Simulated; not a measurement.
# Al3Ru2: a normal mode against strain, part 2 of 4

Aim: map the energy of Al3Ru2 (I4/mmm, No. 139; 5 atoms in the cell) over two coordinates, and find its wells, ridges and stiffness.

DFT PBEsol, scalar-relativistic, plane waves, PAW.

## Step 4: The zero of the map

input.yaml

```yaml
crystal:
  lattice:
    - [-1.536618938, 1.536618938, 7.1252996315]
    - [1.536618938, -1.536618938, 7.1252996315]
    - [1.536618938, 1.536618938, -7.1252996315]
  atoms:
    - { symbol: Al, position: [0.0, 0.0, 0.0] }
    - { symbol: Al, position: [0.8062541834, 0.8062541834, 0.0] }
    - { symbol: Al, position: [0.1937458166, 0.1937458166, 0.0] }
    - { symbol: Ru, position: [0.605660792, 0.605660792, 0.0] }
    - { symbol: Ru, position: [0.394339208, 0.394339208, 0.0] }
basis:
  ecutwfc: 420
kpoints:
  mp_grid: { grid: [18, 18, 18] }
hamiltonian:
  xc: pbesol
  pseudopotentials: { kind: paw, paw: { folder: soft_1 } }
scf:
  occupations: { method: gaussian, width: 0.15 }
output:
  forces: true
  stress: true
  eigenvalues: true
  write_density: true
  write_potential: true
  elf: true
  volumetric_format: npy
```

The run is started by

```console
$ dft run input.yaml --threads 4 --pin off --max-ram 8192MiB --backend cpu --events-out ev --progress --plain --runs-dir out
```

What it wrote:

```text
Warning: <dir> the record states the generating functional pbe (its physics header spells it `PBE`), which answers neither for hamiltonian.xc's functional nor for the pbesol family's — results may be inconsistent (PPs are generated against a specific XC)
Warning: <dir> the record states the generating functional pbe (its physics header spells it `PBE`), which answers neither for hamiltonian.xc's functional nor for the pbesol family's — results may be inconsistent (PPs are generated against a specific XC)
Warning: RAYON_NUM_THREADS=4 ignored (pool sized by the plan → 4); use --threads N
basis.fft_grid_basis auto: the FFT boxes are laid along the combinations [[1, -1, 0], [0, 1, 0], [1, 0, 1]] of the cell's own vectors, 4.346, 7.449 and 3.073 Å long. The dense box has 30×50×24 points. Along the cell's own vectors, as sized, it would have 50×50×50, 3.47 times as many. Of the 16 symmetry operations that the crystal satisfies within crystal.symmetry.tolerance (time reversal apart; of a slab, those that keep its plane) the dense box along the cell's own vectors carries 16, and the one as laid loses 14 of those. basis.fft_grid_basis: typed keeps the cell's own vectors: state it where this run's energies or levels are differenced outside the engine with another run's, or held beside a run that keeps those vectors. Those combinations have planes normal to reciprocal vector 3, as the cell's own vectors have. Each planar average written beside output.write_density, output.write_potential has a row for each plane of the box: 24. The volumetric files lie along those combinations, not along the cell's own vectors: a cube or XSF file states them, and fields.json those of NumPy files.
[... 7 set-up lines as earlier in the session ...]
Crystal: 5 atoms, lattice volume = 67.297 Å³
Basis set: ecut = 420 eV, 1315 PW (Γ), FFT grids on a1−a2, a2, a1+a3, exchange–correlation on 60×100×48 points (8 copies of the dense FFT grid, shifted against one another)
Bands: 26, of which v1, the nominal top of the filled ones, is band 21 counted from 1 (20 counted from 0)
[... 2 set-up lines as earlier in the session ...]
k-points: 480 of 5832
[... 10 set-up lines as earlier in the session ...]
SCF iter   1: F=—  HF=-13212.880677 eV  |F-HF|=—  |Δ(HF+E_count)|=         —  Δρ=1.22e-1  dr2=1.54e1  ethr=3.10e-3  ⟨swp⟩=6.2  Hψ=56277  notcnv=0
preconditioner: auto → Kerker (q_TF=auto, 2.512 Å⁻¹)  [metal: Δε(μ)=0.002 eV  Ē_g=6.722 eV  σ=0.150 eV  W_gap=0.01  n_scr=20 (ndim 8)  ℏωp=22.6 eV  f_vac=0.000  D(μ)=3.64/eV (n_scr^D=42)]
SCF iter   2: F=—  HF=-13210.681924 eV  |F-HF|=—  |Δ(HF+E_count)|=    2.20e0  Δρ=5.49e-2  dr2=3.13e0  ethr=3.10e-3  ⟨swp⟩=2.5  Hψ=26875  notcnv=0  defer=501
SCF iter   3: F=—  HF=-13210.123814 eV  |F-HF|=—  |Δ(HF+E_count)|=   5.58e-1  Δρ=8.26e-3  dr2=6.06e-2  ethr=3.10e-3  ⟨swp⟩=2.2  Hψ=19527  notcnv=0  defer=501
SCF iter   4: F=—  HF=-13210.110992 eV  |F-HF|=—  |Δ(HF+E_count)|=   1.28e-2  Δρ=1.49e-3  dr2=2.80e-3  ethr=1.48e-4  ⟨swp⟩=1.1  Hψ=16596  notcnv=0  defer=494
SCF iter   5: F=—  HF=-13210.110143 eV  |F-HF|=—  |Δ(HF+E_count)|=   8.49e-4  Δρ=3.85e-4  dr2=1.42e-4  ethr=6.82e-6  ⟨swp⟩=2.1  Hψ=17497  notcnv=0  defer=494
SCF iter   6: F=—  HF=-13210.110089 eV  |F-HF|=—  |Δ(HF+E_count)|=   5.41e-5  Δρ=8.61e-5  dr2=7.16e-6  ethr=3.46e-7  ⟨swp⟩=2.0  Hψ=17290  notcnv=0  defer=494
SCF iter   7: F=—  HF=-13210.110069 eV  |F-HF|=—  |Δ(HF+E_count)|=   1.99e-5  Δρ=2.43e-5  dr2=4.41e-7  ethr=1.75e-8  ⟨swp⟩=2.2  Hψ=18922  notcnv=0  defer=494
SCF iter   8: F=-13210.110069 eV  HF=-13210.110069 eV  |F-HF|=1.55e-8  |Δ(HF+E_count)|=   1.49e-7  Δρ=4.06e-6  dr2=1.80e-8  ethr=2.44e-10  ⟨swp⟩=12.7  Hψ=85353  notcnv=0
SCF 1 converged in 8 iterations: F = -13210.110069 eV  dr2 = 1.80e-8
SCF converged after 8 iterations
Free energy (F): -13210.110069 eV
Harris-Foulkes:  -13210.110069 eV  (|F-HF|=1.55e-8)
Internal energy: -13210.094259 eV  (E = F + TS)
E sigma→0 (E₀):  -13210.102164 eV
Entropy (-TS):   -0.015810 eV (-3.162 meV/atom)
Fermi energy:    14.634100 eV
--- Per-component energies (eV) ---
  E_band       = -268.997229
  E_kinetic    = 1002.049910
  E_local      = -4108.462378  (includes V_loc(G=0)·N_el)
  E_nonlocal   = 864.614165
  E_hartree    = 1543.091016
  E_xc         = -455.588012
  E_vxc        = -523.796595  (∫ρ·V_xc dr)
  E_paw        = -8254.123211  (= ΣΔE_a)
  E_vpaw       = -589.594784  (= ΣTr[D̂ρ^β])
  E_aug_tail   = 0.001275  (compensation charges beyond the density's cutoff)
  E_ewald      = -3802.241036
  E_core_change = 0.564011  (= ΣΔE_core)
  E_smearing   = -0.015810  (= −TS)
  E_closure    = 0.000000  (closes the sum)
  Σ components = -13210.110069   (vs F -13210.110069, Δ=0.00e0)
--- Forces (eV/Å), atoms counted from 1 ---
  atom   1  Al    -0.00000000     0.00000000     0.00000000
  atom   2  Al     0.00000000     0.00000000     0.00258216
  atom   3  Al    -0.00000000     0.00000000    -0.00258216
  atom   4  Ru     0.00000000     0.00000000     0.00460397
  atom   5  Ru     0.00000000     0.00000000    -0.00460397
  max |Σ_I F_I| component: 4.34e-18 eV/Å
--- Stress (GPa, compression-positive) ---
        0.029052      -0.000000       0.000000
       -0.000000       0.029052       0.000000
        0.000000       0.000000       0.008042
  P = ⅓ Tr σ = 0.0220 GPa (0.220 kbar)
--- Band table (eV; the first three rows and the last of 480) ---
  k-point 0: bands = ["-57.1477", "-57.1405", "-27.2353", "-27.1686", "-27.1686", "-27.1603", "-27.1603", "-27.1371", "4.2879", "7.2417", "7.4453", "10.9186", "11.1575", "11.4264", "13.1497", "13.2643", "13.2643", "13.7965", "13.7965", "14.4248", "14.5659", "18.0628", "19.3054", "20.0874", "20.0874", "20.6435"]
  k-point 1: bands = ["-57.1470", "-57.1399", "-27.2342", "-27.1732", "-27.1728", "-27.1648", "-27.1645", "-27.1362", "4.3935", "7.3053", "7.5609", "10.9606", "11.1969", "11.4568", "13.1144", "13.1667", "13.2996", "13.7068", "13.7541", "14.2784", "14.4395", "18.1988", "19.3605", "19.3627", "19.7886", "20.4494"]
  k-point 2: bands = ["-57.1451", "-57.1380", "-27.2310", "-27.1865", "-27.1852", "-27.1777", "-27.1767", "-27.1337", "4.7057", "7.4921", "7.8972", "11.0819", "11.3119", "11.5336", "12.9040", "13.0187", "13.3975", "13.4782", "13.6340", "13.8687", "14.0878", "18.4731", "18.5554", "19.3463", "19.5153", "19.9993"]
  k-point 479: bands = ["-57.1476", "-57.1406", "-27.2337", "-27.1686", "-27.1686", "-27.1602", "-27.1602", "-27.1388", "4.7622", "5.5594", "9.3365", "10.5675", "11.0647", "11.5378", "12.6964", "13.0459", "13.0459", "14.1375", "14.1375", "14.4408", "14.5490", "17.0522", "18.9816", "18.9816", "20.3493", "21.7295"]
```

Run time: 29 s. Hardware: 4 threads of Arm Neoverse N1, shared host; peak memory 0.84 GiB.

The maps below are laid out on this run's own conventional cell (a, b, c = 3.073, 3.073, 14.251 Å).

Density in a lattice plane of the grid's cell (edges 3.07 and 14.25 Å, at 0.000 of the third edge), which holds Al and Ru.

Values in e/Å³, 12 rows by 6 columns:
```
0.23 0.24 0.25 0.26 0.25 0.24
0.08 0.18 0.26 0.24 0.26 0.18
0.22 0.22 0.18 0.16 0.18 0.22
1.21 0.69 0.32 0.24 0.32 0.70
9.50 4.56 0.52 0.25 0.52 4.57
0.27 0.24 0.20 0.19 0.20 0.24
9.50 4.57 0.52 0.25 0.52 4.56
1.21 0.70 0.32 0.24 0.32 0.69
0.22 0.22 0.18 0.16 0.18 0.22
0.08 0.18 0.26 0.24 0.26 0.18
0.23 0.24 0.25 0.26 0.25 0.24
0.05 0.11 0.21 0.19 0.21 0.11
```
Columns run along the first of these edges and rows up along the second, over one cell in 6 and 12 even steps from the bottom left corner. Atoms in the plane (fractional): Al at (0.00, 0.00), Al at (0.00, 0.81), Al at (0.00, 0.19), Ru at (0.00, 0.61), Ru at (0.00, 0.39).

ELF in the same plane.

Ten even steps from ' ' (0.05) to '@' (0.75):
```
::++**==**++
++**++==++++
..==**++**==
**  ++++++  
****==--==**
==++++++++++
**++--++--++
**##::==::##
====--==--==
--====++====
====--==--==
**##::==::##
**++--++--++
==++++++++++
****==--==**
**  ++++++  
..==**++**==
++++++==++**
::++**==**++
@@  ++++++  
```
Columns run along the first of these edges and rows up along the second, over one cell in 6 and 20 even steps from the bottom left corner. Atoms in the plane (fractional): Al at (0.00, 0.00), Al at (0.00, 0.81), Al at (0.00, 0.19), Ru at (0.00, 0.61), Ru at (0.00, 0.39).

Both are smooth fields of the valence electrons: close to the nuclei they are not physical.

Outside the cores ELF peaks at 0.69 on the Al–Ru line, 1.0 Å from Al; 0.59 beside Al, off the lines to its neighbours, 1.1 Å from Al; 0.50 in the shell around Al, 1.1 Å from Al.

## Step 5: Normal modes

input.yaml: that of step 4 with these lines changed.

```diff
@@ -21,8 +21,8 @@
 output:
-  forces: true
-  stress: true
   eigenvalues: true
-  write_density: true
-  write_potential: true
-  elf: true
-  volumetric_format: npy
+phonons:
+  method: fd
+  supercell: [1, 1, 1]
+  amplitude: 0.02
+  eigenvectors: true
+  dielectric: false
```

The run is started by

```console
$ dft run input.yaml --threads 4 --pin off --max-ram 8192MiB --backend cpu --events-out ev --progress --plain --runs-dir out
```

What it wrote (excerpt; [...] marks lines left out):

```text
Warning: <dir> the record states the generating functional pbe (its physics header spells it `PBE`), which answers neither for hamiltonian.xc's functional nor for the pbesol family's — results may be inconsistent (PPs are generated against a specific XC)
[...]
Warning: RAYON_NUM_THREADS=4 ignored (pool sized by the plan → 4); use --threads N
[...]
[... 4 set-up lines as earlier in the session ...]
[...]
  symmetry images taken by strict's conditions (phonons.symmetry_images: auto; settled by no image being taken that strict refuses)
  ASR residual: 2.070e-3 → 0.000e0 eV/Å²; symmetrization residual: 1.132e-3 eV/Å²
  largest component of a force at the reference: 4.6e-3 eV/Å
  ASR residual per site (eV/Å²): 2.07e-3 8.65e-4 8.65e-4 5.17e-4 5.17e-4
  Γ frequencies (cm⁻¹): 0.00 0.00 0.00 145.31 145.31 182.93 261.19 261.19 265.32 293.51 293.51 358.03 358.03 394.85 406.09
  density of states and harmonic sums: on the 20×20×28 q-mesh, interpolated from the force constants of a 1×1×1 supercell (no non-analytic term)
  largest difference from the sums on the solved wave vectors: F 4.49e-1 eV, S 7.08e-4 and C_V 2.58e-4 eV/K
[...]
```

It took 7 min on 4 threads of Arm Neoverse N1, shared host; peak memory 2.7 GiB.

Wavenumbers in cm⁻¹, from the file of eigenvectors (i: imaginary; no LO–TO term): 1: 0, 2: 0, 3: 0, 4: 145, 5: 145, 6: 183, 7: 261, 8: 261, 9: 265, 10: 294, 11: 294, 12: 358, 13: 358, 14: 395, 15: 406. Three modes near zero are the rigid translations.

## Step 6: The grid

The energy is mapped over a normal mode and a strain (zone-centre modes of the cell shown) (x along [1 0 0], y along [0 1 0], z along [0 0 1] of the conventional cell).

First coordinate, amplitude of mode 4 (145 cm⁻¹), largest displacement in the unstrained cell: 7 values from −0.15 Å. Second coordinate, equal normal strain along x and y: 7 values from −4.00 %.

Nothing else is relaxed (the pattern is fixed in fractional coordinates). Energies count from the relaxed high-symmetry cell. Points are written as (first, second).

The patterns, per unit of each coordinate (Å):

| atom | x1 | y1 | z1 |
| --- | --- | --- | --- |
| Al1 | 0.000 | 0.000 | 0.000 |
| Al2 | -0.491 | 0.000 | 0.000 |
| Al3 | 0.491 | 0.000 | 0.000 |
| Ru4 | 1.000 | 0.000 | 0.000 |
| Ru5 | -1.000 | 0.000 | 0.000 |

Of the runs on the grid, 7 are shown in the steps below; the others differ only in the two coordinates.

## Step 7: Point (−0.10 Å, 4.00 %)

input.yaml

```yaml
crystal:
  lattice:
    - [-1.5980836955, 1.5980836955, 7.1252996315]
    - [1.5980836955, -1.5980836955, 7.1252996315]
    - [1.5980836955, 1.5980836955, -7.1252996315]
  atoms:
    - { symbol: Al, position: [0.0, 0.0, 0.0] }
    - { symbol: Al, position: [0.8062541834, 0.8222325492, 0.0159783658] }
    - { symbol: Al, position: [0.1937458166, 0.1777674508, -0.0159783658] }
    - { symbol: Ru, position: [0.605660792, 0.5731218204, -0.0325389716] }
    - { symbol: Ru, position: [0.394339208, 0.4268781796, 0.0325389716] }
basis:
  ecutwfc: 420
kpoints:
  mp_grid: { grid: [18, 18, 18] }
hamiltonian:
  xc: pbesol
  pseudopotentials: { kind: paw, paw: { folder: soft_1 } }
scf:
  occupations: { method: gaussian, width: 0.15 }
output:
  forces: true
  stress: true
  eigenvalues: true
  write_density: true
  write_potential: true
  elf: true
  volumetric_format: npy
```

The run is started by

```console
$ dft run input.yaml --threads 4 --pin off --max-ram 8192MiB --backend cpu --events-out ev --progress --plain --runs-dir out
```

What it wrote:

```text
Warning: <dir> the record states the generating functional pbe (its physics header spells it `PBE`), which answers neither for hamiltonian.xc's functional nor for the pbesol family's — results may be inconsistent (PPs are generated against a specific XC)
Warning: <dir> the record states the generating functional pbe (its physics header spells it `PBE`), which answers neither for hamiltonian.xc's functional nor for the pbesol family's — results may be inconsistent (PPs are generated against a specific XC)
Warning: RAYON_NUM_THREADS=4 ignored (pool sized by the plan → 4); use --threads N
basis.fft_grid_basis auto: the FFT boxes are laid along the combinations [[1, -1, 0], [0, 1, 0], [1, 0, 1]] of the cell's own vectors, 4.520, 7.475 and 3.196 Å long. The dense box has 32×50×24 points. Along the cell's own vectors, as sized, it would have 50×50×50, 3.26 times as many. Of the 4 symmetry operations that the crystal satisfies within crystal.symmetry.tolerance (time reversal apart; of a slab, those that keep its plane) the dense box along the cell's own vectors carries 4, and the one as laid loses 2 of those. basis.fft_grid_basis: typed keeps the cell's own vectors: state it where this run's energies or levels are differenced outside the engine with another run's, or held beside a run that keeps those vectors. Those combinations have planes normal to reciprocal vector 3, as the cell's own vectors have. Each planar average written beside output.write_density, output.write_potential has a row for each plane of the box: 24. The volumetric files lie along those combinations, not along the cell's own vectors: a cube or XSF file states them, and fields.json those of NumPy files.
[... 7 set-up lines as earlier in the session ...]
Crystal: 5 atoms, lattice volume = 72.788 Å³
Basis set: ecut = 420 eV, 1443 PW (Γ), FFT grids on a1−a2, a2, a1+a3, exchange–correlation on 64×100×48 points (8 copies of the dense FFT grid, shifted against one another)
Bands: 26, of which v1, the nominal top of the filled ones, is band 21 counted from 1 (20 counted from 0)
Symmetry: 4 space group operations
Space group: C2/m (ITA 12), of the structure as read, at distance tolerance 4.2e-5 Å
k-points: 1550 of 5832
[... 7 set-up lines as earlier in the session ...]
Initial density: superposition of atomic densities (chi_scale 0.1, normalization cell, long waves kept (reshape's long-wave potential 0.08 eV rms))
[... 2 set-up lines as earlier in the session ...]
SCF iter   1: F=—  HF=-13212.558945 eV  |F-HF|=—  |Δ(HF+E_count)|=         —  Δρ=1.20e-1  dr2=1.65e1  ethr=3.10e-3  ⟨swp⟩=6.1  Hψ=180106  notcnv=0
preconditioner: auto → Kerker (q_TF=auto, 2.479 Å⁻¹)  [metal: Δε(μ)=0.001 eV  Ē_g=6.239 eV  σ=0.150 eV  W_gap=0.00  n_scr=20 (ndim 8)  ℏωp=21.8 eV  f_vac=0.000  D(μ)=3.78/eV (n_scr^D=42)]
SCF iter   2: F=—  HF=-13210.309840 eV  |F-HF|=—  |Δ(HF+E_count)|=    2.25e0  Δρ=5.25e-2  dr2=3.19e0  ethr=3.10e-3  ⟨swp⟩=2.2  Hψ=84583  notcnv=0  defer=1586
SCF iter   3: F=—  HF=-13209.770692 eV  |F-HF|=—  |Δ(HF+E_count)|=   5.39e-1  Δρ=8.14e-3  dr2=6.08e-2  ethr=3.10e-3  ⟨swp⟩=2.2  Hψ=61895  notcnv=0  defer=1586
SCF iter   4: F=—  HF=-13209.757540 eV  |F-HF|=—  |Δ(HF+E_count)|=   1.32e-2  Δρ=1.56e-3  dr2=2.91e-3  ethr=1.48e-4  ⟨swp⟩=1.1  Hψ=55069  notcnv=0  defer=1585
SCF iter   5: F=—  HF=-13209.756641 eV  |F-HF|=—  |Δ(HF+E_count)|=   8.98e-4  Δρ=4.10e-4  dr2=1.82e-4  ethr=7.11e-6  ⟨swp⟩=2.3  Hψ=59178  notcnv=0  defer=1585
SCF iter   6: F=—  HF=-13209.756575 eV  |F-HF|=—  |Δ(HF+E_count)|=   6.64e-5  Δρ=8.38e-5  dr2=6.57e-6  ethr=4.45e-7  ⟨swp⟩=2.0  Hψ=55587  notcnv=0  defer=1585
SCF iter   7: F=—  HF=-13209.756550 eV  |F-HF|=—  |Δ(HF+E_count)|=   2.50e-5  Δρ=2.18e-5  dr2=3.67e-7  ethr=1.60e-8  ⟨swp⟩=2.1  Hψ=59042  notcnv=0  defer=1585
SCF iter   8: F=-13209.756550 eV  HF=-13209.756550 eV  |F-HF|=1.35e-8  |Δ(HF+E_count)|=   1.10e-7  Δρ=3.48e-6  dr2=1.60e-8  ethr=2.44e-10  ⟨swp⟩=12.7  Hψ=276102  notcnv=0
SCF 1 converged in 8 iterations: F = -13209.756550 eV  dr2 = 1.60e-8
SCF converged after 8 iterations
Free energy (F): -13209.756550 eV
Harris-Foulkes:  -13209.756550 eV  (|F-HF|=1.35e-8)
Internal energy: -13209.742138 eV  (E = F + TS)
E sigma→0 (E₀):  -13209.749344 eV
Entropy (-TS):   -0.014411 eV (-2.882 meV/atom)
Fermi energy:    13.315195 eV
--- Per-component energies (eV) ---
  E_band       = -318.853491
  E_kinetic    = 992.528150
  E_local      = -4223.714203  (includes V_loc(G=0)·N_el)
  E_nonlocal   = 863.493976
  E_hartree    = 1577.949888
  E_xc         = -451.536179
  E_vxc        = -518.546408  (∫ρ·V_xc dr)
  E_paw        = -8253.169190  (= ΣΔE_a)
  E_vpaw       = -588.523976  (= ΣTr[D̂ρ^β])
  E_aug_tail   = 0.001266  (compensation charges beyond the density's cutoff)
  E_ewald      = -3715.859857
  E_core_change = 0.564011  (= ΣΔE_core)
  E_smearing   = -0.014411  (= −TS)
  E_closure    = -0.000000  (closes the sum)
  Σ components = -13209.756550   (vs F -13209.756550, Δ=0.00e0)
--- Forces (eV/Å), atoms counted from 1 ---
  atom   1  Al     0.00000000     0.00000000     0.00000000
  atom   2  Al    -0.14154785     0.00000000     0.05561042
  atom   3  Al     0.14154785     0.00000000    -0.05561042
  atom   4  Ru     0.58142421     0.00000000     0.20761487
  atom   5  Ru    -0.58142421     0.00000000    -0.20761487
  max |Σ_I F_I| component: 0.00e0 eV/Å
--- Stress (GPa, compression-positive) ---
      -15.320907       0.000000      -2.384592
        0.000000     -14.835859      -0.000000
       -2.384592      -0.000000      -7.299263
  P = ⅓ Tr σ = -12.4853 GPa (-124.853 kbar)
--- Band table (eV; the first three rows and the last of 1550) ---
  k-point 0: bands = ["-58.5003", "-58.4936", "-28.5431", "-28.5416", "-28.5386", "-28.5306", "-28.5181", "-28.4352", "3.4384", "6.3655", "6.5028", "10.0149", "10.1800", "10.4392", "11.9232", "11.9471", "12.2659", "12.4564", "12.4591", "12.9200", "13.0598", "16.8313", "17.9946", "18.1790", "18.1801", "18.4749"]
  k-point 1: bands = ["-58.4999", "-58.4932", "-28.5445", "-28.5441", "-28.5415", "-28.5334", "-28.5190", "-28.4348", "3.5356", "6.4233", "6.6067", "10.0481", "10.2076", "10.4579", "11.8575", "11.9655", "12.1920", "12.3869", "12.4650", "12.7938", "12.9576", "16.9311", "17.6170", "17.8507", "18.0723", "18.4185"]
  k-point 2: bands = ["-58.4989", "-58.4922", "-28.5523", "-28.5497", "-28.5488", "-28.5414", "-28.5204", "-28.4335", "3.8232", "6.5929", "6.9089", "10.1434", "10.2877", "10.5001", "11.6515", "11.9633", "12.0925", "12.2297", "12.4000", "12.4493", "12.6964", "16.9200", "16.9741", "17.6099", "17.8873", "18.0470"]
  k-point 1549: bands = ["-58.5003", "-58.4936", "-28.5425", "-28.5416", "-28.5387", "-28.5306", "-28.5173", "-28.4366", "3.9400", "4.6209", "8.4754", "9.6462", "10.0897", "10.5521", "11.7140", "11.7180", "11.7562", "12.8071", "12.8212", "12.9501", "13.0417", "15.6585", "17.0227", "17.1803", "19.0265", "20.5411"]
```

Wall time 1.8 min (4 threads of Arm Neoverse N1, shared host); peak memory 2 GiB.

The maps below are laid out on this run's own conventional cell (a, b, c = 14.605, 3.196, 3.196 Å).

Density in a lattice plane of the grid's cell (edges 14.60 and 3.20 Å, at 0.000 of the third edge), which holds Al and Ru.

Ten even steps from '0' (0.05 e/Å³) to '9' (9.78 e/Å³):
```
000000000000002400000000
000000000000008910000000
000000000560006500000000
000000001980000000000000
000000000420000000000000
000000000000000000000000
```
Columns run along the first of these edges and rows up along the second, over one cell in 24 and 6 even steps from the bottom left corner. Atoms in the plane (fractional): Al at (0.00, 0.00), Al at (0.19, 0.21), Al at (0.81, 0.79), Ru at (0.39, 0.36), Ru at (0.61, 0.64).

ELF in the same plane.

Ten even steps from '0' (0.03) to '9' (0.81):
```
055564345433425635610562
554454344232337636601555
444564563773337736546544
555510663673323244345445
026501653652433454346555
916632553224442235523661
```
Columns run along the first of these edges and rows up along the second, over one cell in 24 and 6 even steps from the bottom left corner. Atoms in the plane (fractional): Al at (0.00, 0.00), Al at (0.19, 0.21), Al at (0.81, 0.79), Ru at (0.39, 0.36), Ru at (0.61, 0.64).

Both are smooth fields of the valence electrons: close to the nuclei they are not physical.

Outside the cores ELF peaks at 0.70 on the Al–Ru line, 1.1 Å from Al; 0.60 beside Al, off the lines to its neighbours, 1.1 Å from Al.

On the map this point reads 0.354 eV.

(Continued in part 3 of 4.)
